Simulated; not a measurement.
# P: one atom moved over a plane, part 2 of 2

This session takes P and sets out to map the energy of atom 1 (P) over a plane.

DFT r2SCAN, scalar-relativistic, plane waves, PAW.

**13. p = -0.150, q = 0.000**

Contents of input.yaml:

```yaml
crystal:
  lattice:
    - [-1.6915100431, 2.5151650373, 1.8589441358]
    - [1.6915100431, -2.5151650373, 1.8589441358]
    - [1.6915100431, 2.5151650373, -1.8589441358]
  atoms:
    - { symbol: P, position: [0.7822238103, 0.0219566455, 0.6975622358] }
    - { symbol: P, position: [0.19669089, 0.94669089, 0.25] }
basis:
  ecutwfc: 350.0
kpoints:
  mp_grid: { grid: [10, 10, 10] }
hamiltonian:
  xc: r2scan
scf:
  occupations: { method: gaussian, width: 0.15 }
output:
  forces: true
  stress: true
  eigenvalues: true
```

The run is started by

```
dft run input.yaml --threads 1 --pin off --max-ram 2560MiB --backend cpu --events-out ev --progress --plain --runs-dir out
```

What it wrote (excerpt; [...] marks lines left out):

```text
Warning: basis.ecutwfc = 350 eV is below the records' recommended 500 eV, and the density's cutoff is lower with it unless basis.ecutrho_ratio is high enough to keep the records' density cutoff: compare with a run at a higher cutoff
Warning: RAYON_NUM_THREADS=1 ignored (pool sized by the plan → 1); use --threads N
[...]
Pseudopotentials: kind: paw
Pseudopotential: P, paw, valence charge 5, recommended cutoff 500 eV (meta_gga), P.paw
Functional definition: r2SCAN
[...]
Crystal: 2 atoms, lattice volume = 31.635 Å³
Basis set: ecut = 350 eV, 487 PW (Γ), exchange–correlation on 96×96×96 points (64 copies of the dense FFT grid, shifted against one another)
Bands: 9, of which v1, the nominal top of the filled ones, is band 5 counted from 1 (4 counted from 0)
Symmetry: 2 space group operations
Space group: P-1 (ITA 2), of the structure as read, at distance tolerance 3.2e-5 Å
k-points: 504 of 1000
[...]
SCF iter   1: F=—  HF=-1518.039235 eV  |F-HF|=—  |Δ(HF+E_count)|=         —  Δρ=5.56e-3  dr2=6.60e-3  dr2_τ=1.23e-2  ethr=1.77e-3  ⟨swp⟩=6.5  Hψ=39420  notcnv=0
[...]
SCF iter   7: F=-1518.073309 eV  HF=-1518.073309 eV  |F-HF|=6.52e-9  |Δ(HF+E_count)|=   1.23e-7  Δρ=7.52e-6  dr2=1.48e-8  dr2_τ=3.30e-10  ethr=1.00e-9  ⟨swp⟩=3.1  Hψ=17534  notcnv=0
[...]
SCF converged after 7 iterations
Free energy (F): -1518.073309 eV
[...]
E sigma→0 (E₀):  -1518.071994 eV
Entropy (-TS):   -0.002629 eV (-1.315 meV/atom)
Fermi energy:    10.282297 eV
[...]
--- Forces (eV/Å), atoms counted from 1 ---
  atom   1  P      0.89852818     0.08380271    -0.46299823
  atom   2  P     -0.89852818    -0.08380271     0.46299823
[...]
--- Stress (GPa, compression-positive) ---
        3.638150      -0.054767      -3.982725
       -0.054767       1.918541      -2.650610
       -3.982725      -2.650611       2.676764
  P = ⅓ Tr σ = 2.7445 GPa (27.445 kbar)
--- Band table (eV; the first three rows and the last of 504) ---
  k-point 0: bands = ["-7.0281", "6.5410", "7.2772", "7.4584", "7.9077", "11.6677", "12.6016", "14.5853", "15.9605"]
[...]
```

It took 25 s on 1 thread of Intel Xeon at 2.50GHz (Skylake/Cascade Lake), shared host; peak memory 0.46 GiB.

**14. Point p = -0.150, q = 0.300**

Changes to input.yaml since step 13:

```diff
@@ -6,3 +6,3 @@
   atoms:
-    - { symbol: P, position: [0.7822238103, 0.0219566455, 0.6975622358] }
+    - { symbol: P, position: [0.8629147774, 0.1026476125, 0.6975622358] }
     - { symbol: P, position: [0.19669089, 0.94669089, 0.25] }
```

The run is started by

```
dft run input.yaml --threads 1 --pin off --max-ram 2560MiB --backend cpu --events-out ev --progress --plain --runs-dir out
```

What it wrote (excerpt; [...] marks lines left out):

```text
Warning: basis.ecutwfc = 350 eV is below the records' recommended 500 eV, and the density's cutoff is lower with it unless basis.ecutrho_ratio is high enough to keep the records' density cutoff: compare with a run at a higher cutoff
Warning: RAYON_NUM_THREADS=1 ignored (pool sized by the plan → 1); use --threads N
[...]
[... 3 set-up lines as earlier in the session ...]
[...]
Crystal: 2 atoms, lattice volume = 31.635 Å³
Basis set: ecut = 350 eV, 487 PW (Γ), exchange–correlation on 96×96×96 points (64 copies of the dense FFT grid, shifted against one another)
Bands: 9, of which v1, the nominal top of the filled ones, is band 5 counted from 1 (4 counted from 0)
[... 2 set-up lines as earlier in the session ...]
k-points: 504 of 1000
[...]
SCF iter   1: F=—  HF=-1517.383154 eV  |F-HF|=—  |Δ(HF+E_count)|=         —  Δρ=5.22e-3  dr2=6.95e-3  dr2_τ=2.49e-2  ethr=1.77e-3  ⟨swp⟩=6.8  Hψ=41070  notcnv=0
[...]
SCF iter   7: F=-1517.412938 eV  HF=-1517.412938 eV  |F-HF|=5.32e-9  |Δ(HF+E_count)|=   5.55e-8  Δρ=1.27e-5  dr2=3.51e-8  dr2_τ=9.58e-10  ethr=1.00e-9  ⟨swp⟩=8.0  Hψ=26762  notcnv=0
[...]
SCF converged after 7 iterations
Free energy (F): -1517.412938 eV
[...]
E sigma→0 (E₀):  -1517.410917 eV
Entropy (-TS):   -0.004044 eV (-2.022 meV/atom)
Fermi energy:    9.870427 eV
[...]
--- Forces (eV/Å), atoms counted from 1 ---
  atom   1  P      2.02251564     0.15608882    -4.12173632
  atom   2  P     -2.02251564    -0.15608882     4.12173632
[...]
--- Stress (GPa, compression-positive) ---
       25.353552      -1.205481     -10.479883
       -1.205482       2.357240      -0.147936
      -10.479876      -0.147940      21.978266
  P = ⅓ Tr σ = 16.5630 GPa (165.630 kbar)
--- Band table (eV; the first three rows and the last of 504) ---
  k-point 0: bands = ["-7.6131", "5.2244", "7.2190", "7.2452", "8.6956", "9.8792", "11.0936", "14.7201", "15.8545"]
[...]
```

Run time: 21 s. Hardware: 1 thread of Intel Xeon at 2.50GHz (Skylake/Cascade Lake), shared host; peak memory 0.46 GiB.

**15. Point p = 0.000, q = -0.150**

Changes to input.yaml since step 14:

```diff
@@ -6,3 +6,3 @@
   atoms:
-    - { symbol: P, position: [0.8629147774, 0.1026476125, 0.6975622358] }
+    - { symbol: P, position: [0.7629636265, 0.0129636265, 0.75] }
     - { symbol: P, position: [0.19669089, 0.94669089, 0.25] }
```

The run is started by

```
dft run input.yaml --threads 1 --pin off --max-ram 2560MiB --backend cpu --events-out ev --progress --plain --runs-dir out
```

What it wrote (excerpt; [...] marks lines left out):

```text
Warning: basis.ecutwfc = 350 eV is below the records' recommended 500 eV, and the density's cutoff is lower with it unless basis.ecutrho_ratio is high enough to keep the records' density cutoff: compare with a run at a higher cutoff
Warning: RAYON_NUM_THREADS=1 ignored (pool sized by the plan → 1); use --threads N
[...]
[... 3 set-up lines as earlier in the session ...]
[...]
Crystal: 2 atoms, lattice volume = 31.635 Å³
Basis set: ecut = 350 eV, 487 PW (Γ), exchange–correlation on 96×96×96 points (64 copies of the dense FFT grid, shifted against one another)
Bands: 9, of which v1, the nominal top of the filled ones, is band 5 counted from 1 (4 counted from 0)
[... 2 set-up lines as earlier in the session ...]
k-points: 171 of 1000
[...]
SCF iter   1: F=—  HF=-1518.019694 eV  |F-HF|=—  |Δ(HF+E_count)|=         —  Δρ=5.43e-3  dr2=5.44e-3  dr2_τ=8.84e-3  ethr=1.77e-3  ⟨swp⟩=6.4  Hψ=13088  notcnv=0
[...]
SCF iter   7: F=-1518.055343 eV  HF=-1518.055343 eV  |F-HF|=1.30e-9  |Δ(HF+E_count)|=   3.50e-8  Δρ=4.84e-6  dr2=7.32e-9  dr2_τ=8.36e-11  ethr=1.00e-9  ⟨swp⟩=4.1  Hψ=4547  notcnv=0
[...]
SCF converged after 7 iterations
Free energy (F): -1518.055343 eV
[...]
E sigma→0 (E₀):  -1518.053278 eV
Entropy (-TS):   -0.004129 eV (-2.065 meV/atom)
Fermi energy:    10.054384 eV
[...]
--- Forces (eV/Å), atoms counted from 1 ---
  atom   1  P      0.00000000     0.00000000     0.91754584
  atom   2  P      0.00000000     0.00000000    -0.91754584
[...]
--- Stress (GPa, compression-positive) ---
       -0.207979       0.000000       0.000000
        0.000000      -3.378413       0.000000
        0.000000       0.000000      -6.936472
  P = ⅓ Tr σ = -3.5076 GPa (-35.076 kbar)
--- Band table (eV; the first three rows and the last of 171) ---
  k-point 0: bands = ["-6.8217", "6.8096", "7.2067", "7.6201", "7.8602", "12.7928", "13.7059", "14.4877", "15.8268"]
[...]
```

It took 9.7 s on 1 thread of Intel Xeon at 2.50GHz (Skylake/Cascade Lake), shared host; peak memory 0.39 GiB.

**16. At p = 0.000, q = 0.150**

Changes to input.yaml since step 15:

```diff
@@ -6,3 +6,3 @@
   atoms:
-    - { symbol: P, position: [0.7629636265, 0.0129636265, 0.75] }
+    - { symbol: P, position: [0.8436545935, 0.0936545935, 0.75] }
     - { symbol: P, position: [0.19669089, 0.94669089, 0.25] }
```

The run is started by

```
dft run input.yaml --threads 1 --pin off --max-ram 2560MiB --backend cpu --events-out ev --progress --plain --runs-dir out
```

What it wrote (excerpt; [...] marks lines left out):

```text
[...]
SCF converged after 7 iterations
Free energy (F): -1517.972379 eV
[...]
E sigma→0 (E₀):  -1517.971339 eV
Entropy (-TS):   -0.002081 eV (-1.040 meV/atom)
Fermi energy:    10.235336 eV
[...]
--- Forces (eV/Å), atoms counted from 1 ---
  atom   1  P      0.00000000     0.00000000    -1.94252905
  atom   2  P      0.00000000     0.00000000     1.94252905
[...]
--- Stress (GPa, compression-positive) ---
        9.180927       0.000000       0.000000
        0.000000       1.929079       0.000000
        0.000000       0.000000      12.107258
  P = ⅓ Tr σ = 7.7391 GPa (77.391 kbar)
--- Band table (eV; the first three rows and the last of 171) ---
  k-point 0: bands = ["-7.2559", "6.2712", "7.0710", "7.2919", "8.1832", "10.8677", "11.9840", "14.8725", "15.5264"]
[...]
```

It took 7.5 s on 1 thread of Intel Xeon at 2.50GHz (Skylake/Cascade Lake), shared host; peak memory 0.39 GiB.

**17. p = -0.150, q = -0.150**

Changes to input.yaml since step 16:

```diff
@@ -6,3 +6,3 @@
   atoms:
-    - { symbol: P, position: [0.8436545935, 0.0936545935, 0.75] }
+    - { symbol: P, position: [0.7418783268, -0.018388838, 0.6975622358] }
     - { symbol: P, position: [0.19669089, 0.94669089, 0.25] }
```

The run is started by

```
dft run input.yaml --threads 1 --pin off --max-ram 2560MiB --backend cpu --events-out ev --progress --plain --runs-dir out
```

What it wrote (excerpt; [...] marks lines left out):

```text
[...]
SCF converged after 7 iterations
Free energy (F): -1518.051907 eV
[...]
E sigma→0 (E₀):  -1518.049729 eV
Entropy (-TS):   -0.004355 eV (-2.178 meV/atom)
Fermi energy:    10.113754 eV
[...]
--- Forces (eV/Å), atoms counted from 1 ---
  atom   1  P      0.36696782    -0.21104089     0.57484666
  atom   2  P     -0.36696782     0.21104089    -0.57484666
[...]
--- Stress (GPa, compression-positive) ---
        1.596506       0.986109      -1.491619
        0.986108      -2.950495      -2.777721
       -1.491619      -2.777721      -6.126906
  P = ⅓ Tr σ = -2.4936 GPa (-24.936 kbar)
--- Band table (eV; the first three rows and the last of 504) ---
  k-point 0: bands = ["-6.8539", "6.6565", "7.2272", "7.5988", "7.9754", "12.5952", "13.3116", "14.6117", "15.6088"]
[...]
```

It took 25 s on 1 thread of Intel Xeon at 2.50GHz (Skylake/Cascade Lake), shared host; peak memory 0.46 GiB.

**18. Point p = -0.150, q = 0.150**

Changes to input.yaml since step 17:

```diff
@@ -6,3 +6,3 @@
   atoms:
-    - { symbol: P, position: [0.7418783268, -0.018388838, 0.6975622358] }
+    - { symbol: P, position: [0.8225692938, 0.062302129, 0.6975622358] }
     - { symbol: P, position: [0.19669089, 0.94669089, 0.25] }
```

The run is started by

```
dft run input.yaml --threads 1 --pin off --max-ram 2560MiB --backend cpu --events-out ev --progress --plain --runs-dir out
```

What it wrote (excerpt; [...] marks lines left out):

```text
[...]
SCF converged after 7 iterations
Free energy (F): -1517.881828 eV
[...]
E sigma→0 (E₀):  -1517.880358 eV
Entropy (-TS):   -0.002938 eV (-1.469 meV/atom)
Fermi energy:    10.181974 eV
[...]
--- Forces (eV/Å), atoms counted from 1 ---
  atom   1  P      1.43617094     0.25704938    -2.16092226
  atom   2  P     -1.43617094    -0.25704938     2.16092226
[...]
--- Stress (GPa, compression-positive) ---
       10.946814      -0.637099      -6.907456
       -0.637098       2.698319      -1.708920
       -6.907457      -1.708919      13.056143
  P = ⅓ Tr σ = 8.9004 GPa (89.004 kbar)
--- Band table (eV; the first three rows and the last of 504) ---
  k-point 0: bands = ["-7.2922", "6.0678", "7.1608", "7.2954", "8.2741", "10.7489", "11.8145", "14.6606", "15.9515"]
[...]
```

It took 28 s on 1 thread of Intel Xeon at 2.50GHz (Skylake/Cascade Lake), shared host; peak memory 0.46 GiB.

**19. All points together**

Energy above the undisturbed cell in eV/cell; points alike by symmetry are filled in, and a dash was not computed:

```
 p \ q  -0.300  -0.150  0.000  0.150  0.300
-0.300   0.127   0.120  0.210  0.499  1.049
-0.150   0.168   0.073  0.051  0.243  0.712
 0.000   0.208   0.069  0.000  0.152  0.594
 0.150   0.168   0.073  0.051  0.243  0.712
 0.300   0.127   0.120  0.210  0.499  1.049
```

Pressure in GPa:

| p \ q | -0.300 | -0.150 | 0.000 | 0.150 | 0.300 |
| --- | --- | --- | --- | --- | --- |
| -0.300 | -2.6 | 0.4 | 5.6 | 12.1 | 21.2 |
| -0.150 | -6.0 | -2.5 | 2.7 | 8.9 | 16.6 |
| 0.000 | -7.2 | -3.5 | 1.7 | 7.7 | 15.1 |
| 0.150 | -6.0 | -2.5 | 2.7 | 8.9 | 16.6 |
| 0.300 | -2.6 | 0.4 | 5.6 | 12.1 | 21.2 |

**20. Summary of results**

What follows sums up all 2 parts.

| quantity | value |
| --- | --- |
| highest point | 1.049 eV/cell at (p, q) = (-0.300, 0.300) |
| lowest point away from the origin | 0.051 eV/cell at (-0.150, 0.000) |

**Reading.** Cutoff, mesh or smearing here differ from converged choices, so read the numbers with care. The undisturbed cell is the lowest computed point. Read as harmonic, the points at ±0.150 Å give force constants of 4.57 eV/Å² along p and 9.85 eV/Å² along q: the atom moves more easily along p. In some runs cutoff or mesh lie under the advised values, so their numbers carry a basis error.
